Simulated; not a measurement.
MoPd: the effect of functional

MoPd:

```
Pd Mo
1.0
     2.75614    0.00000    0.00000
    -1.37807    2.38688    0.00000
     0.00000    0.00000    4.50466
Pd Mo
1 1
Direct
  0.33333 0.66667 0.00000
  0.66667 0.33333 0.50000
```

The cell comes from a database or a generator and needn't be the stable form of this composition.

The cell isn't the ideal one: volume scaled by 0.96.

Alike in all runs:

- Program: an electronic-structure code
- Task: single point
- Potentials or basis: all-electron LAPW, scalar-relativistic
- Basis error allowed: 0.001 eV/atom
- k mesh: 11 × 11 × 6
- Occupations: fermi-dirac, width 0.05 eV
- Spin: no spin polarisation

```csv
functional,cutoff,pressure (GPa)
LDA,265 eV (chosen from the basis error),?
PBEsol,266 eV (chosen from the basis error),-1.3
r2SCAN,266 eV (chosen from the basis error),3.3
```

**Question.** What does the run with functional LDA give?

**Answer.** Pressure -6.6 GPa.

Wall times with 2 atoms in the input: PBEsol single point, 53 s; LDA single point, 69 s; r2SCAN single point, 70 s. They ran on one thread of Intel Xeon at 2.7 GHz. Each time covers all that its run computed. The hosts were shared with other jobs. The program was a development build.
